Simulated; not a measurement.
# NaF: trial inputs, part 2 of 2

Aim: change settings of a sound input for NaF at random, sound and unsound, see how each run ends, and step back from each failure until it runs.

DFT PBE, scalar-relativistic, plane waves, PAW for the reference; the trials change it, as their inputs show. The steps go on from the part before.

These settings were drawn at random to show what each does; none of the numbers is a converged property of the crystal.

The input of step 2, to which the differences refer:

```yaml
crystal:
  lattice:
    - [0.0, 2.2858943317, 2.2858943317]
    - [2.2858943317, 0.0, 2.2858943317]
    - [2.2858943317, 2.2858943317, 0.0]
  atoms:
    - { symbol: Na, position: [0.0, 0.0, 0.0] }
    - { symbol: F, position: [0.5, 0.5, 0.5] }
basis:
  ecutwfc: 420
kpoints:
  mp_grid: { grid: [8, 8, 8] }
hamiltonian:
  xc: pbe
scf:
  occupations: { method: gaussian, width: 0.1 }
output:
  forces: true
  stress: true
  eigenvalues: true
```

## (8) Trial 4

input.yaml: that of step 2 with these lines changed.

```diff
@@ -9,3 +9,3 @@
 basis:
-  ecutwfc: 420
+  ecutwfc: 280
 kpoints:
```

Run with:

```sh
> dft run input.yaml --threads 1 --pin off --max-ram 1331MiB --backend cpu --events-out ev --progress --plain --runs-dir out
```

Standard output, cut to the lines that bear on the results:

```text
Warning: basis.ecutwfc = 280 eV is below the records' recommended 420 eV, and the density's cutoff is lower with it unless basis.ecutrho_ratio is high enough to keep the records' density cutoff: compare with a run at a higher cutoff
Warning: RAYON_NUM_THREADS=1 ignored (pool sized by the plan → 1); use --threads N
[...]
Pseudopotentials: kind: paw
Pseudopotential: Na, paw, valence charge 9, recommended cutoff 420 eV (normal), Na.paw
Pseudopotential: F, paw, valence charge 7, recommended cutoff 420 eV (normal), F.paw
Functional definition: PBE
[...]
Crystal: 2 atoms, lattice volume = 23.889 Å³
Basis set: ecut = 280 eV, 259 PW (Γ), exchange–correlation on 36×36×36 points (8 copies of the dense FFT grid, shifted against one another)
Bands: 12, of which v1, the nominal top of the filled ones, is band 8 counted from 1 (7 counted from 0)
Symmetry: 48 space group operations
Space group: Fm-3m (ITA 225), of the structure as read, at distance tolerance 2.9e-5 Å
k-points: 29 of 512
[...]
SCF iter   1: F=—  HF=-2296.103393 eV  |F-HF|=—  |Δ(HF+E_count)|=         —  Δρ=4.09e-2  dr2=9.92e-2  ethr=1.77e-3  ⟨swp⟩=5.0  Hψ=1787  notcnv=0
[...]
SCF iter   7: F=-2296.080796 eV  HF=-2296.080796 eV  |F-HF|=2.67e-10  |Δ(HF+E_count)|=   6.13e-8  Δρ=1.37e-6  dr2=1.25e-10  ethr=4.97e-10  ⟨swp⟩=2.0  Hψ=1053  notcnv=0
[...]
SCF converged after 7 iterations
Free energy (F): -2296.080796 eV
[...]
E sigma→0 (E₀):  -2296.080796 eV
Fermi energy:    4.554496 eV
[...]
--- Forces (eV/Å), atoms counted from 1 ---
  atom   1  Na    -0.00000000     0.00000000    -0.00000000
  atom   2  F      0.00000000     0.00000000     0.00000000
[...]
--- Stress (GPa, compression-positive) ---
        4.858011      -0.000000       0.000000
        0.000000       4.858011      -0.000000
        0.000000       0.000000       4.858011
  P = ⅓ Tr σ = 4.8580 GPa (48.580 kbar)
--- Band table (eV; the first three rows and the last of 29) ---
  k-point 0: bands = ["-45.7531", "-18.1308", "-17.6062", "-17.6062", "-17.6062", "1.2681", "1.2681", "1.2681", "7.8392", "20.6458", "20.6458", "20.6458"]
[...]
```

Run time: 1.4 s. Hardware: 1 thread of an x86-64 CPU, shared host; peak memory 0.26 GiB.

The run converges in 7 SCF iterations on 29 irreducible k-points: energy 662 meV per atom above the reference, pressure 4.86 GPa, gap between the k-points 6.57 eV. It warns that the cutoff lies under the recommended one.

## (9) Trial 5

input.yaml: that of step 2 with these lines changed.

```diff
@@ -9,9 +9,12 @@
 basis:
-  ecutwfc: 420
+  ecutwfc: "11 Ha"
 kpoints:
-  mp_grid: { grid: [8, 8, 8] }
+  mp_grid: { kspacing: 1.1 }
 hamiltonian:
-  xc: pbe
+  xc: pbesol
 scf:
-  occupations: { method: gaussian, width: 0.1 }
+  occupations: { method: fixed }
+  lower_state_search: "off"
+  max_iter: 30
+  convergence: { dr2_threshold: "1e-11 eV" }
 output:
@@ -20 +23,4 @@
   eigenvalues: true
+magnetization:
+  spin_polarized: true
+  initial_magnetization: 6.0
```

Run with:

```sh
> dft run input.yaml --threads 1 --pin off --max-ram 1331MiB --backend cpu --events-out ev --progress --plain --runs-dir out
```

Standard output:

```text
Error: inconsistent input (scf.occupations.method, magnetization): a σ = 0 step fill (method: fixed, or a smearing width below the step floor) with no hard lock on the total moment puts the same N_el/2 bands in each spin channel, which gives a total moment of zero, but the starting moments sum to +6.0000 μB; make the starting moments (crystal.atoms[].spin / magnetization.per_species / magnetization.initial_magnetization) sum to zero, or set magnetization.spin_locking.lock_magnetization: hard with an even integer magnetization.initial_magnetization, or use a smearing method with a finite width, such as fermi_dirac
```

Wall time 0.25 s (1 thread, shared host); peak memory 0.08 GiB.

The program refuses the input.

## (10) Trial 5, with the occupations set back

input.yaml: that of step 9 with these lines changed.

```diff
@@ -15,3 +15,3 @@
 scf:
-  occupations: { method: fixed }
+  occupations: { method: gaussian, width: 0.1 }
   lower_state_search: "off"
```

Run with:

```sh
> dft run input.yaml --threads 1 --pin off --max-ram 1331MiB --backend cpu --events-out ev --progress --plain --runs-dir out
```

Standard output, cut to the lines that bear on the results:

```text
Warning: basis.ecutwfc = 299.325248705868 eV is below the records' recommended 420 eV, and the density's cutoff is lower with it unless basis.ecutrho_ratio is high enough to keep the records' density cutoff: compare with a run at a higher cutoff
Warning: RAYON_NUM_THREADS=1 ignored (pool sized by the plan → 1); use --threads N
[...]
Pseudopotentials: kind: paw
Pseudopotential: Na, paw, valence charge 9, recommended cutoff 420 eV (normal), Na.paw
Pseudopotential: F, paw, valence charge 7, recommended cutoff 420 eV (normal), F.paw
Functional definition: PBEsol
[...]
Crystal: 2 atoms, lattice volume = 23.889 Å³
Basis set: ecut = 299.325248705868 eV, 283 PW (Γ), exchange–correlation on 40×40×40 points (8 copies of the dense FFT grid, shifted against one another)
Bands: 15, of which v1, the nominal top of the filled ones, is band 8 counted from 1 (7 counted from 0)
Symmetry: 48 space group operations
Space group: Fm-3m (ITA 225), of the structure as read, at distance tolerance 2.9e-5 Å
Magnetic group: BNS 225.116 (UNI 1618), of the structure as read, at distance tolerance 2.9e-5 Å
k-points: 4 of 27
[...]
Starting moments: Σ|m| = 6 μB on 2 of 2 sites
[...]
WARN: the starting moments were not kept: the SCF closed with an absolute magnetisation of 2.2e-7 μB, where they sum to 6 μB in size (2 sites). That is at most 0.1 of that sum. Measured as dr2_m measures the in/out step, that magnetisation stands 3.0e-14 eV from none, at or under the [...]
SCF converged after 15 iterations
Magnetization: 0.0000 μB (8.0000 up, 8.0000 down)
Absolute magnetization: 0.0000 μB (∫|ρ↑−ρ↓|, with the PAW one-centre terms)
Spin contamination: 0.0000 ħ² per cell (⟨S²⟩ above its minimum at these occupations)
Per-site moments (μB) at R_I (Å): [(-1.493691305092346e-8, 0.94293141182625), (7.328652934440446e-8, 0.94293141182625)]
Free energy (F): -2278.224809 eV
[...]
E sigma→0 (E₀):  -2278.224809 eV
Fermi energy:    4.416880 eV
[...]
--- Forces (eV/Å), atoms counted from 1 ---
  atom   1  Na    -0.00000000    -0.00000000    -0.00000000
  atom   2  F      0.00000000     0.00000000    -0.00000000
[...]
--- Stress (GPa, compression-positive) ---
        2.363979      -0.000000       0.000000
        0.000000       2.363979       0.000000
        0.000000       0.000000       2.363979
  P = ⅓ Tr σ = 2.3640 GPa (23.640 kbar)
--- Band table (eV; the first three rows and the last of 8) ---
  k-point 0 ↑: bands = ["-45.4531", "-17.9962", "-17.4779", "-17.4779", "-17.4779", "1.2104", "1.2104", "1.2104", "7.6216", "20.3756", "20.3756", "20.3756", "23.1804", "25.5338", "25.5338"]
[...]
```

Wall time 1.4 s (1 thread of an x86-64 CPU, shared host); peak memory 0.25 GiB.

The run converges in 15 SCF iterations on 4 irreducible k-points: pressure 2.36 GPa, gap between the k-points 6.41 eV, cell moment 0.00 μB. It warns that the cutoff lies under the recommended one; that the starting moments were lost.

## (11) Trial 6

input.yaml: that of step 2 with these lines changed.

```diff
@@ -8,4 +8,3 @@
     - { symbol: F, position: [0.5, 0.5, 0.5] }
-basis:
-  ecutwfc: 420
+basis: {}
 kpoints:
@@ -14,4 +13,7 @@
   xc: pbe
+  pseudopotentials: { kind: nc }
 scf:
   occupations: { method: gaussian, width: 0.1 }
+  eigensolver: { real_solve: false }
+  max_iter: 78
 output:
```

Run with:

```sh
> dft run input.yaml --threads 1 --pin off --max-ram 1331MiB --backend cpu --events-out ev --progress --plain --runs-dir out
```

Standard output, cut to the lines that bear on the results:

```text
[...]
SCF converged after 8 iterations
Free energy (F): -1930.165437 eV
[...]
E sigma→0 (E₀):  -1930.165437 eV
Fermi energy:    4.498914 eV
[...]
--- Forces (eV/Å), atoms counted from 1 ---
  atom   1  Na    -0.00000000    -0.00000000    -0.00000000
  atom   2  F     -0.00000000     0.00000000     0.00000000
[...]
--- Stress (GPa, compression-positive) ---
        4.539964       0.000000       0.000000
       -0.000000       4.539964      -0.000000
        0.000000      -0.000000       4.539964
  P = ⅓ Tr σ = 4.5400 GPa (45.400 kbar)
--- Band table (eV; the first three rows and the last of 29) ---
  k-point 0: bands = ["-45.7564", "-17.9933", "-17.6388", "-17.6388", "-17.6388", "1.2328", "1.2328", "1.2328", "7.7634", "20.5051", "20.5051", "20.5051"]
[...]
```

Wall time 7.4 s (1 thread of an x86-64 CPU, shared host); peak memory 0.3 GiB.

The run converges in 8 SCF iterations on 29 irreducible k-points: pressure 4.54 GPa, gap between the k-points 6.53 eV.

## (12) Trial 7

The input, input.yaml:

```yaml
crystal:
  lattice:
    - [0.0, 2.2858943317, 2.2858943317]
    - [2.2858943317, 0.0, 2.2858943317]
    - [2.2858943317, 2.2858943317, 0.0]
  atoms:
    - { symbol: Na, position: [0.526, 0.139, 0.779] }
    - { symbol: F, position: [1.026, 0.639, 1.279] }
basis:
  ecutwfc: "13 Ha"
kpoints:
  mp_grid: { grid: [8, 8, 8] }
hamiltonian:
  xc: pbe
scf:
  occupations: { method: gaussian, width: 0.1 }
  n_extra_bands: 1
output:
  forces: true
  stress: true
  eigenvalues: true
```

Run with:

```sh
> dft run input.yaml --threads 1 --pin off --max-ram 1331MiB --backend cpu --events-out ev --progress --plain --runs-dir out
```

Standard output, cut to the lines that bear on the results:

```text
Warning: basis.ecutwfc = 353.74802119784397 eV is below the records' recommended 420 eV, and the density's cutoff is lower with it unless basis.ecutrho_ratio is high enough to keep the records' density cutoff: compare with a run at a higher cutoff
Warning: RAYON_NUM_THREADS=1 ignored (pool sized by the plan → 1); use --threads N
scf.n_extra_bands = 1 over 8 filled bands (N_el = 16.0): the run solves 9 bands
[...]
Pseudopotentials: kind: paw
Pseudopotential: Na, paw, valence charge 9, recommended cutoff 420 eV (normal), Na.paw
Pseudopotential: F, paw, valence charge 7, recommended cutoff 420 eV (normal), F.paw
Functional definition: PBE
[...]
Crystal: 2 atoms, lattice volume = 23.889 Å³
Basis set: ecut = 353.74802119784397 eV, 339 PW (Γ), exchange–correlation on 40×40×40 points (8 copies of the dense FFT grid, shifted against one another)
Bands: 9, of which v1, the nominal top of the filled ones, is band 8 counted from 1 (7 counted from 0)
Symmetry: 48 space group operations
Space group: Fm-3m (ITA 225), of the structure as read, at distance tolerance 2.9e-5 Å
k-points: 29 of 512
[...]
SCF iter   1: F=—  HF=-2297.306448 eV  |F-HF|=—  |Δ(HF+E_count)|=         —  Δρ=6.49e-3  dr2=1.86e-3  ethr=1.77e-3  ⟨swp⟩=5.0  Hψ=1473  notcnv=0
[...]
SCF iter   6: F=-2297.306520 eV  HF=-2297.306520 eV  |F-HF|=4.68e-9  |Δ(HF+E_count)|=   6.30e-9  Δρ=9.60e-6  dr2=7.95e-9  ethr=6.25e-10  ⟨swp⟩=3.9  Hψ=950  notcnv=0
[...]
SCF converged after 6 iterations
Free energy (F): -2297.306520 eV
[...]
E sigma→0 (E₀):  -2297.306520 eV
Fermi energy:    4.598244 eV
[...]
--- Forces (eV/Å), atoms counted from 1 ---
  atom   1  Na    -0.00000000    -0.00000000     0.00000000
  atom   2  F     -0.00000000    -0.00000000     0.00000000
[...]
--- Stress (GPa, compression-positive) ---
        4.440295       0.000000       0.000000
       -0.000000       4.440295       0.000000
       -0.000000      -0.000000       4.440295
  P = ⅓ Tr σ = 4.4403 GPa (44.403 kbar)
--- Band table (eV; the first three rows and the last of 29) ---
  k-point 0: bands = ["-45.6446", "-17.9228", "-17.5020", "-17.5020", "-17.5020", "1.3288", "1.3288", "1.3288", "7.8660"]
[...]
```

It took 1.3 s on 1 thread of an x86-64 CPU, shared host; peak memory 0.27 GiB.

The run converges in 6 SCF iterations on 29 irreducible k-points: energy 48.7 meV per atom above the reference, pressure 4.44 GPa, gap between the k-points 6.54 eV. It warns that the cutoff lies under the recommended one.

## (13) Summary of the trials

What follows sums up all 2 parts.

| trial | keys drawn | first outcome | set back | last run, energy against the reference (per atom) | its CPU time |
| --- | --- | --- | --- | --- | --- |
| 1 | the structure, the charge, the SCF limits | converged | none | n/a | 4.5 s |
| 2 | the occupations, the outputs asked, the symmetry keys, the functional | converged | none | n/a | 1.6 s |
| 3 | the charge, the wavefunction cutoff, the k-points, the mixing, the occupations | refused | the wavefunction cutoff, the occupations | n/a | 1.1 s |
| 4 | the wavefunction cutoff | converged | none | 662 meV | 1.3 s |
| 5 | the wavefunction cutoff, the SCF limits, the k-points, the occupations, the search for lower states, the spin settings, the functional | refused | the occupations | n/a | 1.3 s |
| 6 | the potentials, the solver | converged | none | n/a | 7.4 s |
| 7 | the band count, the structure, the wavefunction cutoff | converged | none | 48.7 meV | 1.2 s |

Of the 7 drawn inputs in this table 5 converged at once. Energies (at zero smearing) are compared only where functional, U, dispersion, potentials, charge, fields and number of atoms are the reference's. These settings were drawn at random to show what each does; none of the numbers is a converged property of the crystal.
